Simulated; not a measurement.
Here is an input file for YAu, space group Pm-3m. Write the same calculation for the Python package.

```yaml
crystal:
  lattice:
    - [3.559, 0.0, 0.0]
    - [0.0, 3.559, 0.0]
    - [0.0, 0.0, 3.559]
  atoms:
    - { symbol: "Y", position: [0.5, 0.5, 0.5] }
    - { symbol: Au, position: [0.0, 0.0, 0.0] }
basis:
  ecutwfc: 470.0
kpoints:
  mp_grid: { grid: [4, 4, 4], shift: [0.0, 0.0, 0.0] }
hamiltonian:
  xc: { exchange: pbe, correlation: pbe }
scf:
  max_iter: 80
  lower_state_search: standard
  occupations: { method: cold, width: 0.01 }
  eigensolver: { kind: auto, mixed_precision: false }
relax:
  f_tol: 0.05
  max_steps: 60
  random_displacement: { amplitude: 0.15, seed: 533 }
```

Launched from the shell:
```console
$ dft run input.yaml --threads 1 --pin off --max-ram 3072MiB --backend cpu --events-out ev --progress --plain --runs-dir out
Engine: dft, aarch64-unknown-linux-gnu
Pseudopotentials: kind: paw
Pseudopotential: Y, paw, valence charge 11, recommended cutoff 420 eV (normal), Y.paw
Pseudopotential: Au, paw, valence charge 19, recommended cutoff 420 eV (normal), Au.paw
Functional definition: unnamed
  exchange = pbe_x
  correlation = pbe_c
Crystal: 2 atoms, lattice volume = 45.080 Å³
Basis set: ecut = 470 eV, 1021 PW (Γ), exchange–correlation on 54×54×54 points (8 copies of the dense FFT grid, shifted against one another)
Bands: 19, of which v1, the nominal top of the filled ones, is band 15 counted from 1 (14 counted from 0)
Symmetry: 1 space group operations
k-points: 36 of 64 (time reversal used)
Non-local potential: Y, projectors of the file, l = 0: 3, l = 1: 2, l = 2: 2, l = 3: 1
Non-local potential: Au, projectors of the file, l = 0: 3, l = 1: 2, l = 2: 2, l = 3: 1
PAW form: soft (Blöchl's): semilocal exchange-correlation on the pseudo side does not see the compensation charge
PAW one-centre angular grid: Y, 590 points (default); XC on 64 Gauss nodes
PAW one-centre angular grid: Au, 590 points (default); XC on 64 Gauss nodes
Initial density: superposition of atomic densities (neutral atoms: chi_scale 0, normalization atom), corrected by the library's trained network
Initial wavefunctions: pseudopotential atomic-orbital guess
Functional: x = pbe(κ = 0.804, μ = 0.2195149727645171), c = pbe(β = 0.06672455060314922)
SCF iter   1: F=—  HF=-16999.623343 eV  |F-HF|=—  |Δ(HF+E_count)|=         —  Δρ=4.36e-3  dr2=1.25e-2  ethr=1.77e-3  ⟨swp⟩=5.1  Hψ=2840  notcnv=0
preconditioner: auto → Kerker (q_TF=auto, 2.549 Å⁻¹)  [metal: Δε(μ)=0.002 eV  Ē_g=12.136 eV  σ=0.010 eV  W_gap=0.12  n_scr=18 (ndim 8)  ℏωp=24.7 eV  f_vac=0.000  D(μ)=12.03/eV (n_scr^D=250)]
SCF iter   2: F=—  HF=-16999.622715 eV  |F-HF|=—  |Δ(HF+E_count)|=   6.28e-4  S|Δr|=    0.00e0  Δρ=2.26e-3  dr2=2.63e-3  ethr=4.18e-5  ⟨swp⟩=2.5  Hψ=1274  notcnv=0  defer=8
SCF iter   3: F=—  HF=-16999.622502 eV  |F-HF|=—  |Δ(HF+E_count)|=   2.13e-4  S|Δr|=    0.00e0  Δρ=1.04e-3  dr2=4.48e-4  ethr=8.76e-6  ⟨swp⟩=2.2  Hψ=908  notcnv=0  defer=8
SCF iter   4: F=—  HF=-16999.622565 eV  |F-HF|=—  |Δ(HF+E_count)|=   6.27e-5  S|Δr|=    0.00e0  Δρ=3.59e-4  dr2=4.33e-5  ethr=2.08e-7  ⟨swp⟩=3.3  Hψ=2913  notcnv=0
SCF iter   5: F=-16999.622580 eV  HF=-16999.622580 eV  |F-HF|=1.75e-7  |Δ(HF+E_count)|=   1.54e-5  S|Δr|=    0.00e0  Δρ=8.54e-5  dr2=3.02e-6  ethr=1.44e-7  ⟨swp⟩=4.1  Hψ=2228  notcnv=0
SCF 1 converged in 5 iterations: F = -16999.622580 eV  dr2 = 3.02e-6
  greatest PAW one-centre occupation: 1.000 electrons in one spin orbital (limit 2), on the Au atom at site 1 (counted from 0), in its partial waves of l = 0
relax step   1: F+E_penalty+E_count = -16999.62258022 eV  Δ(F+E_penalty+E_count) = +0.000e0 eV  max|allowed force component| = 5.193e-1 eV/Å  Δτ_max = 0.0000 Å  (5 SCF iters, dr2 threshold 6.25e-5 eV, accepted)
Initial density: handed on by an earlier stage of this run
Initial wavefunctions: those handed on with the density
iter 1 solved again at ethr=1.90e-4 eV; its pass at ethr=3.10e-3 eV (dr2=5.71e-2 eV) is discarded
SCF iter   1: F=—  HF=-16999.695438 eV  |F-HF|=—  |Δ(HF+E_count)|=         —  Δρ=1.40e-2  dr2=5.74e-2  ethr=1.90e-4  ⟨swp⟩=1.1  Hψ=3469  notcnv=0  defer=5
preconditioner: auto → Kerker (q_TF=auto, 2.549 Å⁻¹)  [metal: Δε(μ)=0.001 eV  Ē_g=12.122 eV  σ=0.010 eV  W_gap=0.07  n_scr=18 (ndim 8)  ℏωp=24.7 eV  f_vac=0.000  D(μ)=25.05/eV (n_scr^D=750)]
SCF iter   2: F=—  HF=-16999.683392 eV  |F-HF|=—  |Δ(HF+E_count)|=   1.20e-2  S|Δr|=    0.00e0  Δρ=8.01e-3  dr2=2.02e-2  ethr=1.90e-4  ⟨swp⟩=2.0  Hψ=773  notcnv=0  defer=7
SCF iter   3: F=—  HF=-16999.677734 eV  |F-HF|=—  |Δ(HF+E_count)|=   5.66e-3  S|Δr|=    0.00e0  Δρ=1.20e-3  dr2=1.30e-3  ethr=6.73e-5  ⟨swp⟩=2.2  Hψ=1115  notcnv=0  defer=8
SCF iter   4: F=—  HF=-16999.677452 eV  |F-HF|=—  |Δ(HF+E_count)|=   2.83e-4  S|Δr|=    0.00e0  Δρ=4.04e-4  dr2=8.33e-5  ethr=4.32e-6  ⟨swp⟩=2.6  Hψ=1136  notcnv=0  defer=9
SCF iter   5: F=—  HF=-16999.677438 eV  |F-HF|=—  |Δ(HF+E_count)|=   1.32e-5  S|Δr|=    0.00e0  Δρ=1.36e-4  dr2=6.88e-6  ethr=5.62e-8  ⟨swp⟩=4.5  Hψ=2462  notcnv=0
SCF iter   6: F=-16999.677438 eV  HF=-16999.677439 eV  |F-HF|=3.61e-7  |Δ(HF+E_count)|=   1.57e-7  S|Δr|=    0.00e0  Δρ=4.61e-5  dr2=9.41e-7  ethr=2.29e-8  ⟨swp⟩=3.9  Hψ=2107  notcnv=0
SCF 2 converged in 6 iterations: F = -16999.677438 eV  dr2 = 9.41e-7
relax step   2: F+E_penalty+E_count = -16999.67743823 eV  Δ(F+E_penalty+E_count) = -5.486e-2 eV  max|allowed force component| = 1.261e-1 eV/Å  Δτ_max = 0.1109 Å  (6 SCF iters, dr2 threshold 1.69e-5 eV, accepted)
SCF iter   1: F=—  HF=-16999.680443 eV  |F-HF|=—  |Δ(HF+E_count)|=         —  Δρ=2.32e-3  dr2=1.51e-3  ethr=5.53e-5  ⟨swp⟩=3.1  Hψ=1771  notcnv=0  defer=9
preconditioner: auto → Resta (q_TF=auto, 2.549 Å⁻¹)  ε∞=5.2  [insulator: Δε(μ)=0.048 eV  Ē_g=12.116 eV  σ=0.010 eV  W_gap=0.55  n_scr=18 (ndim 8)  ℏωp=24.7 eV  f_vac=0.000  D(μ)=28.25/eV (n_scr^D=924)  ε∞_Penn≈5.2]
SCF iter   2: F=—  HF=-16999.680090 eV  |F-HF|=—  |Δ(HF+E_count)|=   3.53e-4  S|Δr|=    0.00e0  Δρ=1.25e-3  dr2=4.33e-4  ethr=5.04e-6  ⟨swp⟩=1.5  Hψ=999  notcnv=0  defer=9
SCF iter   3: F=—  HF=-16999.679974 eV  |F-HF|=—  |Δ(HF+E_count)|=   1.16e-4  S|Δr|=    0.00e0  Δρ=1.46e-4  dr2=1.48e-5  ethr=1.44e-6  ⟨swp⟩=2.0  Hψ=1073  notcnv=0  defer=9
SCF iter   4: F=—  HF=-16999.679962 eV  |F-HF|=—  |Δ(HF+E_count)|=   1.15e-5  S|Δr|=    0.00e0  Δρ=7.36e-5  dr2=2.75e-6  ethr=4.93e-8  ⟨swp⟩=2.0  Hψ=928  notcnv=0  defer=9
SCF iter   5: F=—  HF=-16999.679962 eV  |F-HF|=—  |Δ(HF+E_count)|=   6.02e-7  S|Δr|=    0.00e0  Δρ=1.91e-5  dr2=1.10e-7  ethr=9.18e-9  ⟨swp⟩=2.1  Hψ=953  notcnv=0  defer=9
SCF iter   6: F=-16999.679962 eV  HF=-16999.679962 eV  |F-HF|=3.21e-9  |Δ(HF+E_count)|=   1.20e-8  S|Δr|=    0.00e0  Δρ=5.98e-6  dr2=1.35e-8  ethr=3.33e-10  ⟨swp⟩=4.0  Hψ=2189  notcnv=0
SCF 3 converged in 6 iterations: F = -16999.679962 eV  dr2 = 1.35e-8
relax step   3: F+E_penalty+E_count = -16999.67996162 eV  Δ(F+E_penalty+E_count) = -2.523e-3 eV  max|allowed force component| = 1.033e-3 eV/Å  Δτ_max = 0.0189 Å  (6 SCF iters, accepted)
SCF converged after 6 iterations
Stability not checked: this state was not tested for a lower state beside it, because cold or Methfessel-Paxton smearing, or corrected tetrahedra, fill the levels in a way that the test cannot read (fill_not_monotonic; see scf.lower_state_search)
Free energy (F): -16999.679962 eV
Harris-Foulkes:  -16999.679962 eV  (|F-HF|=3.21e-9)
Internal energy: -16999.679407 eV  (E = F + TS)
E sigma→0 (E₀):  -16999.679777 eV
Entropy (-TS):   -0.000554 eV (-0.277 meV/atom)
Fermi energy:    15.362342 eV
--- Per-component energies (eV) ---
  E_band       = -384.963809
  E_kinetic    = 911.581094
  E_local      = -2779.424239  (includes V_loc(G=0)·N_el)
  E_nonlocal   = 120.556397
  E_hartree    = 1126.437225
  E_xc         = -403.485149
  E_vxc        = -477.123783  (∫ρ·V_xc dr)
  E_paw        = -12530.624988  (= ΣΔE_a)
  E_vpaw       = -413.431901  (= ΣTr[D̂ρ^β])
  E_aug_tail   = 0.001173  (compensation charges beyond the density's cutoff)
  E_ewald      = -3444.720920
  E_smearing   = -0.000554  (= −TS)
  E_closure    = -0.000000  (closes the sum)
  Σ components = -16999.679962   (vs F -16999.679962, Δ=0.00e0)
--- Forces (eV/Å), atoms counted from 1 ---
  atom   1  Y      0.00113157    -0.00027416    -0.00084198
  atom   2  Au    -0.00093466     0.00027399     0.00077770
  max |Σ_I F_I| component: 1.97e-4 eV/Å
--- The result so far, ahead of a search for a lower minimum behind the relaxation; the run's own can be another ---
--- Relaxed structure (3 steps of the walk, 3 accepted, 0 SCFs on fresh bases) ---
  F+E_penalty+E_count = -16999.67996162 eV   max|allowed force component| = 1.033e-3 eV/Å
  atoms:
    - { symbol: Y, position: [0.49289435159101297, 0.4681955290273699, 0.49333887606815335] }
    - { symbol: Au, position: [-0.007020353186313842, -0.03182661671227971, -0.0067271512325961106] }
--- Search for a lower minimum behind the relaxation: the rows below count on from the relaxation's ---
SCF iter   1: F=—  HF=-16999.681427 eV  |F-HF|=—  |Δ(HF+E_count)|=         —  Δρ=3.78e-3  dr2=1.20e-2  ethr=1.77e-3  ⟨swp⟩=5.1  Hψ=2833  notcnv=0
preconditioner: auto → Resta (q_TF=auto, 2.549 Å⁻¹)  ε∞=5.2  [insulator: Δε(μ)=0.070 eV  Ē_g=12.078 eV  σ=0.010 eV  W_gap=0.58  n_scr=18 (ndim 8)  ℏωp=24.7 eV  f_vac=0.000  D(μ)=28.27/eV (n_scr^D=924)  ε∞_Penn≈5.2]
SCF iter   2: F=—  HF=-16999.680265 eV  |F-HF|=—  |Δ(HF+E_count)|=   1.16e-3  S|Δr|=    0.00e0  Δρ=1.87e-3  dr2=1.70e-3  ethr=4.01e-5  ⟨swp⟩=2.2  Hψ=1246  notcnv=0  defer=11
SCF iter   3: F=—  HF=-16999.680006 eV  |F-HF|=—  |Δ(HF+E_count)|=   2.59e-4  S|Δr|=    0.00e0  Δρ=8.94e-4  dr2=3.95e-4  ethr=5.68e-6  ⟨swp⟩=2.1  Hψ=891  notcnv=0  defer=11
SCF iter   4: F=—  HF=-16999.679961 eV  |F-HF|=—  |Δ(HF+E_count)|=   4.48e-5  S|Δr|=    0.00e0  Δρ=1.30e-4  dr2=4.36e-6  ethr=1.32e-6  ⟨swp⟩=2.0  Hψ=1015  notcnv=0  defer=11
SCF iter   5: F=—  HF=-16999.679962 eV  |F-HF|=—  |Δ(HF+E_count)|=   4.31e-7  S|Δr|=    0.00e0  Δρ=2.19e-5  dr2=1.32e-7  ethr=1.45e-8  ⟨swp⟩=2.3  Hψ=1109  notcnv=0  defer=11
SCF iter   6: F=-16999.679962 eV  HF=-16999.679962 eV  |F-HF|=1.06e-9  |Δ(HF+E_count)|=   7.31e-8  S|Δr|=    0.00e0  Δρ=3.47e-6  dr2=4.86e-9  ethr=3.33e-10  ⟨swp⟩=2.1  Hψ=1375  notcnv=0
SCF 1 converged in 6 iterations: F = -16999.679962 eV  dr2 = 4.86e-9
SCF converged after 6 iterations
Stability not checked: this state was not tested for a lower state beside it, because cold or Methfessel-Paxton smearing, or corrected tetrahedra, fill the levels in a way that the test cannot read (fill_not_monotonic; see scf.lower_state_search)
Free energy (F): -16999.679962 eV
Harris-Foulkes:  -16999.679962 eV  (|F-HF|=3.21e-9)
Internal energy: -16999.679407 eV  (E = F + TS)
E sigma→0 (E₀):  -16999.679777 eV
Entropy (-TS):   -0.000554 eV (-0.277 meV/atom)
Fermi energy:    15.362342 eV
--- Per-component energies (eV) ---
  E_band       = -384.963809
  E_kinetic    = 911.581094
  E_local      = -2779.424239  (includes V_loc(G=0)·N_el)
  E_nonlocal   = 120.556397
  E_hartree    = 1126.437225
  E_xc         = -403.485149
  E_vxc        = -477.123783  (∫ρ·V_xc dr)
  E_paw        = -12530.624988  (= ΣΔE_a)
  E_vpaw       = -413.431901  (= ΣTr[D̂ρ^β])
  E_aug_tail   = 0.001173  (compensation charges beyond the density's cutoff)
  E_ewald      = -3444.720920
  E_smearing   = -0.000554  (= −TS)
  E_closure    = -0.000000  (closes the sum)
  Σ components = -16999.679962   (vs F -16999.679962, Δ=0.00e0)
--- Forces (eV/Å), atoms counted from 1 ---
  atom   1  Y      0.00113157    -0.00027416    -0.00084198
  atom   2  Au    -0.00093466     0.00027399     0.00077770
  max |Σ_I F_I| component: 1.97e-4 eV/Å
--- Relaxed structure (3 steps of the walk, 3 accepted, 0 SCFs on fresh bases) ---
  F+E_penalty+E_count = -16999.67996162 eV   max|allowed force component| = 1.033e-3 eV/Å
  atoms:
    - { symbol: Y, position: [0.49289435159101297, 0.4681955290273699, 0.49333887606815335] }
    - { symbol: Au, position: [-0.007020353186313842, -0.03182661671227971, -0.0067271512325961106] }
```

`yau_relax.py`:
```python
"""Relax the ions of YAu at fixed cell."""

import json

import dft as az
from ase import Atoms
from ase.data import atomic_numbers
from ase.io import write
from ase.neighborlist import neighbor_list
import numpy as np
import spglib


def main() -> None:
    lattice = az.Lattice.of(
        [3.559, 0.0, 0.0],
        [0.0, 3.559, 0.0],
        [0.0, 0.0, 3.559],
    )
    sites = [
        ("Y", [0.5, 0.5, 0.5]),
        ("Au", [0.0, 0.0, 0.0]),
    ]
    cell = az.Crystal(lattice=lattice)
    for symbol, position in sites:
        cell = cell.atom(symbol, position)

    job = cell.calculation()
    job = job.functional(exchange="pbe", correlation="pbe")
    job = job.basis(470)
    job = job.kpoints(4, center="gamma")
    job = job.occupations(az.OccupationsMethod.COLD, width=0.01).eigensolver("auto", mixed_precision=False)
    job = job.scf(max_iterations=80, lower_state_search="standard")
    job = job.relax(force_tolerance=0.05, max_steps=60, random_displacement=True, displacement_amplitude=0.15, displacement_seed=533)
    out = job.run(threads=1, backend="cpu", events_out="yau.ndjson")
    with open("yau.ndjson") as stream:
        events = [json.loads(line) for line in stream]
    steps = [e["data"] for e in events if e["event"] == "relax_step"]
    summary = out.report
    for s in steps:
        flag = "" if s["accepted"] else "  (rejected)"
        print("step %2d  E = %.5f eV  Fmax = %.4f eV/A%s" % (s["step"], s["lagrangian_ev"], s["allowed_force_max_ev_ang"], flag))

    first, last = steps[0], steps[-1]
    symbols = [site.symbol for site in out.lattice.sites]
    print(f"energy gained {first['lagrangian_ev'] - last['lagrangian_ev']:.4f} eV in {len(steps) - 1} steps")

    fractions = [site.position_frac for site in out.lattice.sites]
    numbers = [atomic_numbers[s] for s in symbols]
    for tolerance in (1e-3, 1e-2, 1e-1):
        print(f"space group at {tolerance} A:", spglib.get_spacegroup((out.lattice.cell_ang, fractions, numbers), symprec=tolerance))

    print("relaxed fractional positions")
    for site in out.lattice.sites:
        print(f"  {site.symbol:2s}", " ".join(f"{v % 1:8.5f}" for v in np.round(site.position_frac, 5)))

    relaxed = Atoms(symbols, positions=[site.position_ang for site in out.lattice.sites], cell=out.lattice.cell_ang, pbc=True)
    write("relaxed.cif", relaxed, format="cif")

    final = Atoms(symbols, positions=last["positions_ang"], cell=out.lattice.cell_ang, pbc=True)
    i, j, d = neighbor_list("ijd", final, 4.5)
    print("neighbours within 1.15 times the shortest distance of each atom (A)")
    for atom in range(len(final)):
        near = [m for m in np.argsort(d) if i[m] == atom]
        shell = [m for m in near if d[m] < 1.15 * d[near[0]]]
        print(f"{symbols[atom]}{atom} ({len(shell)}):", ", ".join(f"{symbols[j[m]]} {d[m]:.3f}" for m in shell))

    for key in ("converged", "n_iterations", "n_electrons", "n_kpoints", "n_pw", "n_symmetry_ops", "free_energy_ev", "fermi_energy_ev"):
        print(f"{key:18s} {summary[key]}")


if __name__ == "__main__":
    main()
```

```console
$ python yau_relax.py
step  1  E = -16999.62258 eV  Fmax = 0.5193 eV/A
step  2  E = -16999.67744 eV  Fmax = 0.1261 eV/A
step  3  E = -16999.67996 eV  Fmax = 0.0010 eV/A
step  3  E = -16999.67996 eV  Fmax = 0.0010 eV/A
energy gained 0.0574 eV in 3 steps
space group at 0.001 A: Pm-3m (221)
space group at 0.01 A: Pm-3m (221)
space group at 0.1 A: Pm-3m (221)
relaxed fractional positions
  Y   0.49289  0.46820  0.49334
  Au  0.99298  0.96817  0.99327
neighbours within 1.15 times the shortest distance of each atom (A)
Y0 (8): Au 3.082, Au 3.082, Au 3.082, Au 3.082, Au 3.082, Au 3.082, Au 3.082, Au 3.083
Au1 (8): Y 3.082, Y 3.082, Y 3.082, Y 3.082, Y 3.082, Y 3.082, Y 3.082, Y 3.083
converged          True
n_iterations       6
n_electrons        30.0
n_kpoints          36
n_pw               1021
n_symmetry_ops     1
free_energy_ev     -16999.679961621616
fermi_energy_ev    15.362342201761475
```

Reading the output:
- The settings weren't tested for convergence.
- Spin is left out of this run.
- For a metal this k-point mesh is coarse: on a finer one energies can move by several to tens of meV an atom and pressures by half a GPa or more, differences at one mesh by less.
- The zero of the levels is a convention of the potentials, so an absolute Fermi energy is no work function.
- Energies along a relaxation are free energies. 
- The first row is the displaced cell, and groups found at tight tolerances show what the force threshold leaves of the kick.
- Spin-orbit coupling, which matters for elements this heavy, is left out.
- The starting cell is as deposited in a crystallographic database; the results hold for this polymorph, which needn't be the stable one.
- The whole script took 20 s on 1 thread of Arm Neoverse N1 (shared host), peak memory 0.47 GiB.

(Lines on the test bed's own set-up are left out of the output.)
